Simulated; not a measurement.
**Mg3Zn (I4/mmm): comparison of functionals at one structure, by script**

How far apart do the functionals lie for Mg3Zn (I4/mmm) at one structure? The task is a comparison of functionals at one structure, for Mg3Zn (I4/mmm).

Program: an electronic-structure code, driven from Python. The levels of theory stand in the script. These are calculated values, not measurements.

**1. Starting point**

It takes space group I4/mmm (No. 139, tetragonal). The conventional cell has a = 4.294 Å, b = 4.294 Å, c = 8.570 Å, α = 90.00°, β = 90.00°, γ = 90.00°. Mg (site symmetry 4/mmm) has 8 Mg at 3.03 Å and 4 Zn at 3.04 Å as nearest neighbours. Mg (site symmetry -4m2) is surrounded by 8 Mg at 3.03 to 3.04 Å and 4 Zn at 3.03 Å. Zn (site symmetry 4/mmm) is surrounded by 12 Mg at 3.03 to 3.04 Å.

mg3zn.cif, read by the script:

```cif
data_Mg3Zn
_cell_length_a 5.251754
_cell_length_b 5.251754
_cell_length_c 5.251754
_cell_angle_alpha 131.73333
_cell_angle_beta 131.73333
_cell_angle_gamma 70.65053
_symmetry_space_group_name_H-M 'P 1'
_symmetry_Int_Tables_number 1
loop_
_symmetry_equiv_pos_as_xyz
'x, y, z'
loop_
_atom_site_label
_atom_site_type_symbol
_atom_site_fract_x
_atom_site_fract_y
_atom_site_fract_z
Mg1 Mg    0.500000    0.500000    0.000000
Mg2 Mg    0.250000    0.750000    0.500000
Mg3 Mg    0.750000    0.250000    0.500000
Zn4 Zn    0.000000    0.000000    0.000000
```

**2. The code**

The input, xc.py:

```python
"""One structure of Mg3Zn under several functionals."""

import dft as az
from ase.io import read


def main() -> None:
    atoms = read("mg3zn.cif")
    mg3zn = az.Crystal.from_ase(atoms)

    calculation = (
        mg3zn.calculation()
        .kpoints(mesh=(8, 8, 8))
        .occupations("cold")
        .forces()
        .stress()
    )

    rows = []
    for value in ["lda", "blyp", "pbesol"]:
        summary = calculation.functional(value).run().report
        rows.append((value, summary["free_energy_ev"] / len(summary["lattice"]["sites"]), summary["n_iterations"], sum(summary["stress_gpa"][i][i] for i in range(3)) / 3, max(abs(f) for row in summary["forces_ev_ang"] for f in row), summary["n_kpoints"]))

    print("  functional   F/atom (eV)    iterations       P (GPa)  max component (eV/A)      k-points")
    for row in rows:
        print(f"{str(row[0]):>12s}  {row[1]:12.5f}  {row[2]:12d}  {row[3]:12.3f}  {row[4]:20.4f}  {row[5]:12d}")


if __name__ == "__main__":
    main()
```

**3. Launch**

Command:

```sh
python xc.py
```

The program printed:

```text
DeckWarning: basis.ecutwfc = 420 eV, auto-derived from the records' recommended cutoffs: set by Mg (normal level)
  functional   F/atom (eV)    iterations       P (GPa)  max component (eV/A)      k-points
         lda   -2237.76092             7        -1.894                0.0000            59
        blyp   -2277.21823             8         2.714                0.0000            59
      pbesol   -2254.26180             7         0.087                0.0000            59
```

(Warnings from the package without file and line.)

It took 7.9 s on 1 thread of Intel Xeon 6975P-C (Granite Rapids), shared host; peak memory 0.54 GiB.

**4. The runs side by side**

From the records of these 3 runs:

```
run  functional  energy (eV/atom)  pressure (GPa)  SCF cycles  CPU time (s)
  1         lda        -2237.7609           -1.89           7           2.3
  2        blyp        -2277.2182            2.71           8           2.5
  3      pbesol        -2254.2618            0.09           7           2.3
```

Energies are free energies F = E - TS of the smeared occupations. Totals hang on method, basis and potentials, so only like runs compare.

**5. What came out**

| quantity | value |
| --- | --- |
| runs compared | 3 |
| pressure at this cell | -1.9 (lda) to 2.7 GPa (blyp) |

What this shows: From lowest to highest: LDA (-1.9 GPa), PBEsol (0.1 GPa) and BLYP (2.7 GPa). At a fixed cell a lower pressure usually means a smaller equilibrium volume, so LDA prefers the smallest cell and BLYP the largest. What to keep in mind:
- The mesh is modest for a metal, so energies can be off by several to tens of meV an atom and pressures by half a GPa or more; differences at equal mesh fare better.
- Forces vanish by symmetry here and test nothing.
- Pressure is positive in compression.
- The structure comes from a database of computed cells and needn't be a stable or known phase.
- Total energies of different functionals can't be compared; pressures, moments and gaps at this one structure can.
